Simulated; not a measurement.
Geometry optimisation, DFT PBE-D3(BJ), scalar-relativistic, plane waves, PAW.

The input (input.yaml):

```yaml
crystal:
  lattice:
    - [6.984482, 0.0, 0.0]
    - [0.0, 6.984482, 0.0]
    - [0.0, 0.0, 6.984482]
  atoms:
    - { symbol: Li, position: [0.49999997, 0.49999997, 0.49999997] }
    - { symbol: Mg, position: [0.0, 0.0, 0.0] }
    - { symbol: In, position: [0.24999998, 0.24999998, 0.24999998] }
    - { symbol: In, position: [0.74999995, 0.74999995, 0.74999995] }
    - { symbol: Li, position: [0.0, 0.0, 0.49999997] }
    - { symbol: Mg, position: [0.49999997, 0.49999997, 0.0] }
    - { symbol: In, position: [0.74999995, 0.74999995, 0.24999998] }
    - { symbol: In, position: [0.24999998, 0.24999998, 0.74999995] }
    - { symbol: Li, position: [0.0, 0.49999997, 0.0] }
    - { symbol: Mg, position: [0.49999997, 0.0, 0.49999997] }
    - { symbol: In, position: [0.74999995, 0.24999998, 0.74999995] }
    - { symbol: In, position: [0.24999998, 0.74999995, 0.24999998] }
    - { symbol: Li, position: [0.49999997, 0.0, 0.0] }
    - { symbol: Mg, position: [0.0, 0.49999997, 0.49999997] }
    - { symbol: In, position: [0.24999998, 0.74999995, 0.74999995] }
    - { symbol: In, position: [0.74999995, 0.24999998, 0.24999998] }
    - { symbol: Na, position: [0.12707275, 0.75806944, 0.50851599] }
basis:
  ecutwfc: 420.0
kpoints:
  mp_grid: { grid: [3, 3, 3] }
hamiltonian:
  xc: pbe
  dispersion: d3bj
scf:
  occupations: { method: gaussian, width: 0.1 }
  lower_state_search: "off"
relax:
  f_tol: 0.03
  max_steps: 60
  adjacent_minimum: "off"
```

Run as:

```bash
$ dft run input.yaml --threads 4 --pin off --max-ram 10240MiB --backend cpu --events-out ev --progress --plain --runs-dir out
```

Q: Where does it end, and by what steps?

A: It converged. The force dipped under the threshold on the way, but the program's further checks kept it going. Limits of this set-up: coarse k mesh, a small cell, in which the defect meets its images. After 19 steps the energy has fallen by 7.844 eV; Li5 moved furthest, 1.62 Å. The start is strongly strained (largest force component 11 eV/Å), so its close contacts needn't be bonds. Parted: Li1–Na17 (3.17 → 4.68 Å), In4–Li5 (3.02 → 4.43 Å), Li5–In7 (3.02 → 3.73 Å), Li5–In12 (3.02 → 4.33 Å), Li5–In15 (3.02 → 4.82 Å), Mg14–In16 (3.02 → 4.04 Å). Joined: Li1–Li5 (4.94 → 3.05 Å), In11–Na17 (4.65 → 3.27 Å).

| step | energy less start (eV) | largest force component (eV/Å) | accepted |
| --- | --- | --- | --- |
| 0 | 0.0000 | 10.961 | yes |
| 1 | -3.8939 | 4.948 | yes |
| 2 | -6.1097 | 1.525 | yes |
| 3 | -6.8803 | 0.899 | yes |
| 4 | -7.1875 | 0.346 | yes |
| 5 | -7.3852 | 0.355 | yes |
| 6 | -7.5426 | 0.154 | yes |
| 7 | -7.6514 | 0.127 | yes |
| 8 | -7.7310 | 0.148 | yes |
| 9 | -7.7720 | 0.109 | yes |
| 10 | -7.8066 | 0.066 | yes |
| 11 | -7.8125 | 0.066 | yes |
| 12 | -7.8166 | 0.031 | yes |
| 13 | -7.8234 | 0.042 | yes |
| 14 | -7.8298 | 0.135 | yes |
| 15 | -7.8361 | 0.039 | yes |
| 16 | -7.8420 | 0.027 | yes |
| 17 | -7.8411 | 0.066 | no |
| 18 | -7.8436 | 0.024 | yes |
| 19 | -7.8439 | 0.020 | yes |

```xyz
17
Lattice="6.9845 0.0000 0.0000 0.0000 6.9845 0.0000 0.0000 0.0000 6.9845" Properties=species:S:1:pos:R:3
Li 3.928 3.151 3.341
Mg 0.248 -0.249 0.039
In 1.857 1.489 1.898
In 5.273 4.894 5.517
Li -0.566 1.433 3.003
Mg 3.382 3.259 0.128
In 5.196 5.156 1.656
In 1.674 1.781 5.141
Li 0.118 3.300 0.399
Mg 3.778 -0.055 3.779
In 5.437 1.778 5.408
In 2.114 5.217 1.857
Li 3.176 -0.161 -0.384
Mg 0.104 3.733 3.395
In 2.061 4.820 5.208
In 4.824 1.171 1.234
Na 0.189 6.486 3.839
```

The run took 91 s on 4 threads of Intel(R) Xeon(R) 6975P-C (Granite Rapids), with other jobs on the host, peak memory 1.2 GiB.
